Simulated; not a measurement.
# Sr2NCl: stress in a strained cell

Aim: deform Sr2NCl (zz strain of +2 %) and compute stress, forces and field gradients with LAPW, PAW and all-electron datasets made for the crystal.

Computed with an electronic-structure code (DFT PBEsol, scalar-relativistic, unless a step's input says otherwise).

**1. Starting point**

It takes space group R-3m (No. 166, trigonal). Conventional cell: a = 3.889 Å, b = 3.889 Å, c = 20.898 Å, α = 90.00°, β = 90.00°, γ = 120.00°. Sr (site symmetry 3m) has 3 N at 2.61 Å and 3 Cl at 3.10 Å as nearest neighbours. N (site symmetry -3m) is surrounded by 6 Sr at 2.61 Å. Cl (site symmetry -3m) is surrounded by 6 Sr at 3.10 Å.

Coordinates:

```cif
data_structure
_symmetry_space_group_name_H-M 'P 1'
_symmetry_Int_Tables_number 1
_cell_length_a 7.3188
_cell_length_b 7.3188
_cell_length_c 7.3188
_cell_angle_alpha 30.812
_cell_angle_beta 30.812
_cell_angle_gamma 30.812
_cell_volume 91.22
loop_
_atom_site_label
_atom_site_type_symbol
_atom_site_fract_x
_atom_site_fract_y
_atom_site_fract_z
_atom_site_occupancy
Sr1 Sr 0.23080 0.23080 0.23080 1
Sr2 Sr 0.76920 0.76920 0.76920 1
N1 N 0.50000 0.50000 0.50000 1
Cl1 Cl 0.00000 0.00000 0.00000 1
```

Atoms are numbered in the order of the input: Sr1, Sr2, N3, Cl4.

**2. The deformed structure**

Space group R-3m before, R-3m after.

**3. All-electron LAPW**

input.yaml reads:

```yaml
crystal:
  lattice:
    - [1.9442986176, 1.1225413302, 7.105218]
    - [-1.9442986176, 1.1225413302, 7.105218]
    - [0.0, -2.2450826605, 7.105218]
  atoms:
    - { symbol: Sr, position: [0.2308, 0.2308, 0.2308] }
    - { symbol: Sr, position: [0.7692, 0.7692, 0.7692] }
    - { symbol: "N", position: [0.5, 0.5, 0.5] }
    - { symbol: Cl, position: [0.0, 0.0, 0.0] }
kpoints:
  mp_grid: { grid: [9, 9, 9] }
  band_path:
    path:
      - [0.0, 0.0, 0.0]
      - [0.5, 0.5, 0.5]
      - [0.8166931309, 0.1833068691, 0.5]
      - [0.5, -0.1833068691, 0.1833068691]
      - [0.5, 0.0, 0.0]
      - [0.0, 0.0, 0.0]
      - [0.3416534346, -0.3416534346, 0.0]
      - [0.6583465654, 0.0, 0.3416534346]
      - [0.5, 0.0, 0.5]
    npoints: 5
scf:
  occupations: { method: fermi_dirac, width: 0.02 }
hamiltonian:
  xc: pbesol
  pseudopotentials: { kind: all_electron, lapw: { basis_error: 0.001 } }
output:
  forces: true
  stress: true
  eigenvalues: true
```

The run is started by

```bash
$ dft run input.yaml --threads 1 --pin off --max-ram 4096MiB --backend cpu --events-out ev --progress --plain --runs-dir out
```

Standard output:

```text
LAPW: plane waves up to 7.241 Å⁻¹, error target 1.0e-3 eV per atom; small_component_spin mean_spin; N in spheres of 1.247 Å, 5 of its electrons in bands, Dirac shells []; Cl in spheres of 1.381 Å, 15 of its electrons in bands, Dirac shells []; Sr in spheres of 1.381 Å, 28 of its electrons in bands, Dirac shells []
Engine: dft
Pseudopotentials: kind: all_electron
Pseudopotential: Sr, LAPW, valence charge 28, Koelling and Harmon's equation, gaussian nucleus
Pseudopotential: N, LAPW, valence charge 5, Koelling and Harmon's equation, gaussian nucleus
Pseudopotential: Cl, LAPW, valence charge 15, Koelling and Harmon's equation, gaussian nucleus
Functional definition: PBEsol
  exchange = pbesol_x
  correlation = pbesol_c
Crystal: 4 atoms, lattice volume = 93.045 Å³
Basis set: ecut = 199.7630536149813 eV, 611 PW (Γ), FFT grids on a1−a3, a2−a3, a3, exchange–correlation at level 2
Bands: 46, of which v1, the nominal top of the filled ones, is band 38 counted from 1 (37 counted from 0)
Symmetry: 12 space group operations
Space group: R-3m (ITA 166), of the structure as read, at distance tolerance 4.5e-5 Å
k-points: 85 of 729
Non-local potential: Sr, projectors of the file, none
Non-local potential: N, projectors of the file, none
Non-local potential: Cl, projectors of the file, none
Initial density: superposition of atomic densities (chi_scale 0.1, normalization cell, long waves kept (reshape's long-wave potential 0.61 eV rms))
Initial wavefunctions: plane waves of lowest kinetic energy (no species holds an atomic orbital)
Functional: x = pbesol(κ = 0.804, μ = 0.12345679012345678), c = pbesol(β = 0.046)
iter 1 solved again at ethr=1.42e-2 eV; its pass at ethr=1.00e-1 eV (dr2=1.08e1 eV) is discarded
SCF iter   1: F=—  HF=-186968.838745 eV  |F-HF|=—  |Δ(HF+E_count)|=         —  Δρ=6.43e-2  dr2=1.08e1  ethr=1.42e-2  ⟨swp⟩=2.0  Hψ=23663  notcnv=0
preconditioner: auto → Resta (q_TF=auto, 2.638 Å⁻¹)  ε∞=2.7  [insulator: Δε(μ)=3.669 eV  Ē_g=15.400 eV  σ=0.020 eV  W_gap=1.00  n_scr=28 (ndim 8)  ℏωp=20.4 eV  f_vac=0.005  D(μ)=0.00/eV (n_scr^D=0)  ε∞_Penn≈2.7]
iter 2 solved again at ethr=1.34e-3 eV; its pass at ethr=1.42e-2 eV (dr2=1.02e0 eV) is discarded
SCF iter   2: F=—  HF=-186965.918468 eV  |F-HF|=—  |Δ(HF+E_count)|=    2.92e0  Δρ=2.93e-2  dr2=1.02e0  ethr=1.34e-3  ⟨swp⟩=2.0  Hψ=19712  notcnv=0
SCF iter   3: F=—  HF=-186964.475836 eV  |F-HF|=—  |Δ(HF+E_count)|=    1.44e0  Δρ=1.98e-2  dr2=1.27e0  ethr=1.34e-3  ⟨swp⟩=3.0  Hψ=11433  notcnv=0
SCF iter   4: F=—  HF=-186964.363556 eV  |F-HF|=—  |Δ(HF+E_count)|=         —  Δρ=1.62e-2  dr2=5.92e-1  ethr=1.34e-3  ⟨swp⟩=3.6  Hψ=11956  notcnv=0
the basis was enlarged: its passes take 514.9 KiB over the memory plan, 1 of 1 planned eigensolver slots
SCF iter   5: F=—  HF=-186964.197546 eV  |F-HF|=—  |Δ(HF+E_count)|=   1.66e-1  Δρ=6.82e-3  dr2=9.90e-2  ethr=7.79e-4  ⟨swp⟩=2.0  Hψ=10418  notcnv=0
SCF iter   6: F=—  HF=-186964.166489 eV  |F-HF|=—  |Δ(HF+E_count)|=   3.11e-2  Δρ=8.33e-4  dr2=9.58e-4  ethr=1.30e-4  ⟨swp⟩=3.0  Hψ=12234  notcnv=0
SCF iter   7: F=—  HF=-186964.166084 eV  |F-HF|=—  |Δ(HF+E_count)|=   4.05e-4  Δρ=3.03e-4  dr2=1.77e-4  ethr=1.26e-6  ⟨swp⟩=2.0  Hψ=11223  notcnv=0
SCF iter   8: F=—  HF=-186964.166139 eV  |F-HF|=—  |Δ(HF+E_count)|=   5.48e-5  Δρ=9.23e-5  dr2=1.98e-5  ethr=2.32e-7  ⟨swp⟩=3.0  Hψ=11365  notcnv=0
SCF iter   9: F=—  HF=-186964.166115 eV  |F-HF|=—  |Δ(HF+E_count)|=   2.42e-5  Δρ=2.02e-5  dr2=1.05e-6  ethr=2.60e-8  ⟨swp⟩=2.1  Hψ=11226  notcnv=0
SCF iter  10: F=-186964.166115 eV  HF=-186964.166115 eV  |F-HF|=1.84e-8  |Δ(HF+E_count)|=   8.61e-8  Δρ=6.27e-6  dr2=6.77e-8  ethr=1.39e-9  ⟨swp⟩=2.9  Hψ=11324  notcnv=0
SCF 1 converged in 10 iterations: F = -186964.166115 eV  dr2 = 6.77e-8
NSCF: frozen V_eff on 41 k-points
SCF converged after 10 iterations
Free energy (F): -186964.166115 eV
Harris-Foulkes:  -186964.166115 eV  (|F-HF|=1.84e-8)
Internal energy: -186964.166115 eV  (E = F + TS)
E sigma→0 (E₀):  -186964.166115 eV
Fermi energy:    9.484223 eV
--- Per-component energies (eV) ---
  E_band       = -8066.226215
  E_kinetic    = 192133.462470
  E_xc         = -6552.656987
  E_electrostatic = -372544.971599  (all electrons and nuclei)
  E_smearing   = -0.000000  (= −TS)
  E_closure    = 0.000000  (closes the sum)
  E_atoms      = -186943.976596  (free atoms, spherical and without spin; not in F)
  Σ components = -186964.166115   (vs F -186964.166115, Δ=0.00e0)
  Basis errors (estimates in eV, not in F): energy 4.3e-4 per atom: plane waves 4.0e-4 (2.2e-4 summed), levels above the bands 7.7e-117, relativity 3.0e-8, radial functions 3.0e-5, core shells 9.1e-7; eigenvalues (radial functions only) 1.1e-5; not estimated: angular momenta, meshes, grids; target (lapw.basis_error) 1.0e-3; muffin-tin radii N 1.247 Å, Cl 1.381 Å, Sr 1.381 Å
--- Forces (eV/Å), atoms counted from 1 ---
  atom   1  Sr    -0.00000000     0.00000000    -0.27111713
  atom   2  Sr     0.00000000    -0.00000000     0.27111713
  atom   3  N      0.00000000    -0.00000000    -0.00000000
  atom   4  Cl    -0.00000000     0.00000000     0.00000000
  max |Σ_I F_I| component: 3.71e-30 eV/Å
--- Stress (GPa, compression-positive) ---
       -1.978715       0.000000      -0.000000
        0.000000      -1.978715       0.000000
       -0.000000       0.000000      -2.763109
  P = ⅓ Tr σ = -2.2402 GPa (-22.402 kbar)
--- Band table (eV; the first three rows and the last of 85) ---
  k-point 0: bands = ["-317.3354", "-317.3354", "-239.9401", "-239.9401", "-239.9346", "-239.9346", "-239.9346", "-239.9346", "-238.1201", "-177.3385", "-177.3214", "-177.3214", "-112.1388", "-112.1388", "-112.1360", "-112.1360", "-112.1360", "-112.1360", "-112.1311", "-112.1311", "-112.1311", "-112.1311", "-25.2696", "-25.1874", "-8.3966", "-7.1645", "-7.1645", "-7.1616", "-7.0815", "-7.0815", "-7.0599", "-1.8117", "3.5724", "4.7933", "4.7933", "7.6101", "8.4168", "8.4168", "10.3763", "12.0093", "12.8712", "12.8712", "13.5658", "14.0907", "14.0907", "14.4061"]
  k-point 1: bands = ["-317.3354", "-317.3354", "-239.9401", "-239.9401", "-239.9346", "-239.9346", "-239.9346", "-239.9346", "-238.1201", "-177.3385", "-177.3214", "-177.3214", "-112.1388", "-112.1388", "-112.1360", "-112.1360", "-112.1360", "-112.1360", "-112.1311", "-112.1311", "-112.1311", "-112.1311", "-25.2629", "-25.1852", "-8.3395", "-7.3438", "-7.2637", "-7.1856", "-7.1242", "-7.0856", "-6.8677", "-1.7908", "3.6237", "4.5944", "4.7566", "7.6753", "8.1775", "8.4303", "10.8701", "12.1912", "12.4917", "13.1356", "13.4831", "13.9081", "14.1247", "14.6971"]
  k-point 2: bands = ["-317.3354", "-317.3354", "-239.9401", "-239.9401", "-239.9346", "-239.9346", "-239.9346", "-239.9346", "-238.1201", "-177.3385", "-177.3214", "-177.3214", "-112.1388", "-112.1388", "-112.1360", "-112.1360", "-112.1360", "-112.1360", "-112.1311", "-112.1311", "-112.1311", "-112.1311", "-25.2450", "-25.1801", "-8.1876", "-7.6054", "-7.4277", "-7.2339", "-7.1314", "-7.1008", "-6.7718", "-1.7391", "3.7244", "4.1214", "4.6649", "7.8334", "7.9626", "8.4621", "11.6313", "11.7716", "12.9010", "13.2621", "13.5645", "13.8285", "14.2807", "15.1633"]
  k-point 84: bands = ["-317.3354", "-317.3354", "-239.9401", "-239.9401", "-239.9346", "-239.9346", "-239.9346", "-239.9346", "-238.1201", "-177.3385", "-177.3214", "-177.3214", "-112.1388", "-112.1388", "-112.1360", "-112.1360", "-112.1360", "-112.1360", "-112.1311", "-112.1311", "-112.1311", "-112.1311", "-25.2610", "-25.1871", "-8.1459", "-7.8041", "-7.2023", "-7.1868", "-7.1317", "-7.0844", "-6.6348", "-1.8197", "3.6840", "4.5868", "4.7659", "7.3087", "8.2790", "8.3711", "11.6292", "12.2147", "12.5029", "13.1808", "13.4171", "13.6450", "14.5213", "14.5646"]
```

Wall time 72 s (1 thread of Arm Neoverse V2, shared host); peak memory 0.66 GiB.

This run gives: pressure -2.24 GPa; gap 1.79 eV, direct at F; largest force 0.271 eV/Å.

**4. PAW on the default files**

input.yaml reads:

```yaml
crystal:
  lattice:
    - [1.9442986176, 1.1225413302, 7.105218]
    - [-1.9442986176, 1.1225413302, 7.105218]
    - [0.0, -2.2450826605, 7.105218]
  atoms:
    - { symbol: Sr, position: [0.2308, 0.2308, 0.2308] }
    - { symbol: Sr, position: [0.7692, 0.7692, 0.7692] }
    - { symbol: "N", position: [0.5, 0.5, 0.5] }
    - { symbol: Cl, position: [0.0, 0.0, 0.0] }
kpoints:
  mp_grid: { grid: [9, 9, 9] }
scf:
  occupations: { method: fermi_dirac, width: 0.02 }
hamiltonian:
  xc: pbesol
  pseudopotentials: { kind: paw }
output:
  forces: true
  stress: true
  eigenvalues: true
  efg: { contact_densities: true }
```

The run is started by

```bash
$ dft run input.yaml --threads 1 --pin off --max-ram 4096MiB --backend cpu --events-out ev --progress --plain --runs-dir out
```

Standard output:

```text
basis.fft_grid_basis auto: the FFT boxes are laid along the combinations [[1, 0, -1], [0, 1, -1], [0, 0, 1]] of the cell's own vectors, 3.889, 3.889 and 7.451 Å long. The dense box has 27×27×50 points. Along the cell's own vectors, as sized, it would have 50×50×50, 3.43 times as many. Of the 12 symmetry operations that the crystal satisfies within crystal.symmetry.tolerance (time reversal apart; of a slab, those that keep its plane) the dense box along the cell's own vectors carries 12, and the one as laid loses 8 of those. basis.fft_grid_basis: typed keeps the cell's own vectors: state it where this run's energies or levels are differenced outside the engine with another run's, or held beside a run that keeps those vectors.
Sr: output.efg is read without spin–orbit coupling, which moves field gradients at and beside such atoms by some per cent and up to a factor of two; PAW files take it under magnetization.noncollinear and magnetization.spin_orbit
[... 1 set-up line as earlier in the session ...]
Pseudopotentials: kind: paw
Pseudopotential: Sr, paw, valence charge 10, recommended cutoff 420 eV (normal)
Pseudopotential: N, paw, valence charge 5, recommended cutoff 420 eV (normal)
Pseudopotential: Cl, paw, valence charge 7, recommended cutoff 420 eV (normal)
[... 3 set-up lines as earlier in the session ...]
Crystal: 4 atoms, lattice volume = 93.045 Å³
Basis set: ecut = 420 eV, 1847 PW (Γ), FFT grids on a1−a3, a2−a3, a3, exchange–correlation on 54×54×100 points (8 copies of the dense FFT grid, shifted against one another)
Bands: 20, of which v1, the nominal top of the filled ones, is band 16 counted from 1 (15 counted from 0)
[... 2 set-up lines as earlier in the session ...]
k-points: 85 of 729
Non-local potential: Sr, projectors of the file, l = 0: 3, l = 1: 2, l = 2: 2
Non-local potential: N, projectors of the file, l = 0: 2, l = 1: 2, l = 2: 1
Non-local potential: Cl, projectors of the file, l = 0: 2, l = 1: 2, l = 2: 2
PAW form: soft (Blöchl's): semilocal exchange-correlation on the pseudo side does not see the compensation charge
PAW frozen core: Sr, regenerated for the run's functional, and the local potential with it (the file was generated under x = pbe(κ = 0.804, μ = 0.2195149727645171), c = pbe(β = 0.06672455060314922))
PAW frozen core: N, regenerated for the run's functional, and the local potential with it (the file was generated under x = pbe(κ = 0.804, μ = 0.2195149727645171), c = pbe(β = 0.06672455060314922))
PAW frozen core: Cl, regenerated for the run's functional, and the local potential with it (the file was generated under x = pbe(κ = 0.804, μ = 0.2195149727645171), c = pbe(β = 0.06672455060314922))
PAW one-centre angular grid: Sr, 110 points (default); XC on 64 Gauss nodes
PAW one-centre angular grid: N, 110 points (default); XC on 64 Gauss nodes
PAW one-centre angular grid: Cl, 110 points (default); XC on 64 Gauss nodes
Initial density: superposition of atomic densities (neutral atoms: chi_scale 0, normalization atom), corrected by the library's trained network
Initial wavefunctions: pseudopotential atomic-orbital guess
[... 1 set-up line as earlier in the session ...]
SCF iter   1: F=—  HF=-8429.696271 eV  |F-HF|=—  |Δ(HF+E_count)|=         —  Δρ=8.79e-3  dr2=1.01e-1  ethr=1.77e-3  ⟨swp⟩=10.3  Hψ=11190  notcnv=0
preconditioner: auto → Resta (q_TF=auto, 2.284 Å⁻¹)  ε∞=3.2  [insulator: Δε(μ)=1.672 eV  Ē_g=13.649 eV  σ=0.020 eV  W_gap=1.00  n_scr=22 (ndim 8)  ℏωp=20.4 eV  f_vac=0.003  D(μ)=0.00/eV (n_scr^D=0)  ε∞_Penn≈3.2]
SCF iter   2: F=—  HF=-8429.683827 eV  |F-HF|=—  |Δ(HF+E_count)|=   1.24e-2  Δρ=5.03e-3  dr2=2.74e-2  ethr=3.15e-4  ⟨swp⟩=2.8  Hψ=3454  notcnv=0
SCF iter   3: F=—  HF=-8429.679089 eV  |F-HF|=—  |Δ(HF+E_count)|=   4.74e-3  Δρ=1.03e-3  dr2=1.19e-3  ethr=8.58e-5  ⟨swp⟩=2.7  Hψ=2700  notcnv=0
SCF iter   4: F=—  HF=-8429.679057 eV  |F-HF|=—  |Δ(HF+E_count)|=   3.22e-5  Δρ=3.22e-4  dr2=9.11e-5  ethr=3.73e-6  ⟨swp⟩=2.8  Hψ=2896  notcnv=0
SCF iter   5: F=—  HF=-8429.679111 eV  |F-HF|=—  |Δ(HF+E_count)|=   5.48e-5  Δρ=5.89e-5  dr2=3.68e-6  ethr=2.85e-7  ⟨swp⟩=2.2  Hψ=2209  notcnv=0
SCF iter   6: F=—  HF=-8429.679115 eV  |F-HF|=—  |Δ(HF+E_count)|=   3.56e-6  Δρ=1.66e-5  dr2=2.43e-7  ethr=1.15e-8  ⟨swp⟩=2.0  Hψ=2209  notcnv=0
SCF iter   7: F=-8429.679115 eV  HF=-8429.679115 eV  |F-HF|=6.23e-9  |Δ(HF+E_count)|=   3.57e-7  Δρ=2.46e-6  dr2=8.19e-9  ethr=3.13e-10  ⟨swp⟩=7.0  Hψ=8830  notcnv=0
SCF 1 converged in 7 iterations: F = -8429.679115 eV  dr2 = 8.19e-9
SCF converged after 7 iterations
Free energy (F): -8429.679115 eV
Harris-Foulkes:  -8429.679115 eV  (|F-HF|=6.23e-9)
Internal energy: -8429.679115 eV  (E = F + TS)
E sigma→0 (E₀):  -8429.679115 eV
Fermi energy:    8.260015 eV
--- Per-component energies (eV) ---
  E_band       = -173.936896
  E_kinetic    = 780.146926
  E_local      = -1694.216492  (includes V_loc(G=0)·N_el)
  E_nonlocal   = 481.053300
  E_hartree    = 439.807053
  E_xc         = -509.977640
  E_vxc        = -521.996246  (∫ρ·V_xc dr)
  E_paw        = -6052.339819  (= ΣΔE_a)
  E_vpaw       = -98.539457  (= ΣTr[D̂ρ^β])
  E_aug_tail   = 0.000177  (compensation charges beyond the density's cutoff)
  E_ewald      = -1874.527847
  E_core_change = 0.375226  (= ΣΔE_core)
  E_smearing   = -0.000000  (= −TS)
  E_closure    = 0.000000  (closes the sum)
  Σ components = -8429.679115   (vs F -8429.679115, Δ=0.00e0)
--- Forces (eV/Å), atoms counted from 1 ---
  atom   1  Sr    -0.00000000     0.00000000    -0.27117207
  atom   2  Sr     0.00000000    -0.00000000     0.27117207
  atom   3  N     -0.00000000     0.00000000    -0.00000000
  atom   4  Cl     0.00000000     0.00000000    -0.00000000
  max |Σ_I F_I| component: 4.63e-18 eV/Å
--- Stress (GPa, compression-positive) ---
       -1.980105       0.000000      -0.000000
        0.000000      -1.980105       0.000000
       -0.000000       0.000000      -2.767008
  P = ⅓ Tr σ = -2.2424 GPa (-22.424 kbar)
--- PAW observables at the nuclei: V_zz in 10²¹ V/m², potentials from the cell's mean, atoms counted from 1 ---
  atom   1  Sr V_zz =    +2.626870   η = 0.0000   by run symmetry: allowed
            electrostatic potential = -5509.120179 V   contact ρ = 400387.466391 e/Å³
  atom   2  Sr V_zz =    +2.626870   η = 0.0000   by run symmetry: allowed
            electrostatic potential = -5509.120179 V   contact ρ = 400387.466391 e/Å³
  atom   3  N  V_zz =    +0.987047   η = 0.0000   by run symmetry: allowed
            electrostatic potential = -515.981111 V   contact ρ = 1406.364190 e/Å³
  atom   4  Cl V_zz =    +2.094346   η = 0.0000   by run symmetry: allowed
            electrostatic potential = -1776.021992 V   contact ρ = 24016.485498 e/Å³
--- Band table (eV; the first three rows and the last of 85) ---
  k-point 0: bands = ["-26.4943", "-26.4121", "-9.6215", "-8.3888", "-8.3888", "-8.3859", "-8.3060", "-8.3060", "-8.2852", "-3.0372", "2.3478", "3.5689", "3.5689", "6.3863", "7.1929", "7.1929", "9.1508", "10.7849", "11.6474", "11.6474"]
  k-point 1: bands = ["-26.4875", "-26.4098", "-9.5644", "-8.5686", "-8.4880", "-8.4100", "-8.3486", "-8.3101", "-8.0925", "-3.0164", "2.3991", "3.3700", "3.5322", "6.4514", "6.9535", "7.2064", "9.6448", "10.9670", "11.2677", "11.9117"]
  k-point 2: bands = ["-26.4697", "-26.4048", "-9.4125", "-8.8302", "-8.6520", "-8.4584", "-8.3557", "-8.3252", "-7.9966", "-2.9648", "2.4999", "2.8969", "3.4405", "6.6094", "6.7386", "7.2381", "10.4069", "10.5472", "11.6767", "12.0383"]
  k-point 84: bands = ["-26.4857", "-26.4117", "-9.3710", "-9.0286", "-8.4268", "-8.4112", "-8.3562", "-8.3088", "-7.8596", "-3.0453", "2.4595", "3.3624", "3.5416", "6.0846", "7.0550", "7.1470", "10.4049", "10.9898", "11.2785", "11.9567"]
```

Wall time 9.6 s (1 thread of Arm Neoverse V2, shared host); peak memory 0.44 GiB.

In short: pressure -2.24 GPa; gap on the k mesh 1.82 eV (an odd mesh misses the zone boundary); largest force 0.271 eV/Å; Vzz Sr1 2.63 (η = 0.00), N3 0.99 (η = 0.00), Cl4 2.09 (η = 0.00) (10²¹ V/m²).

[end of part 1 of 2]
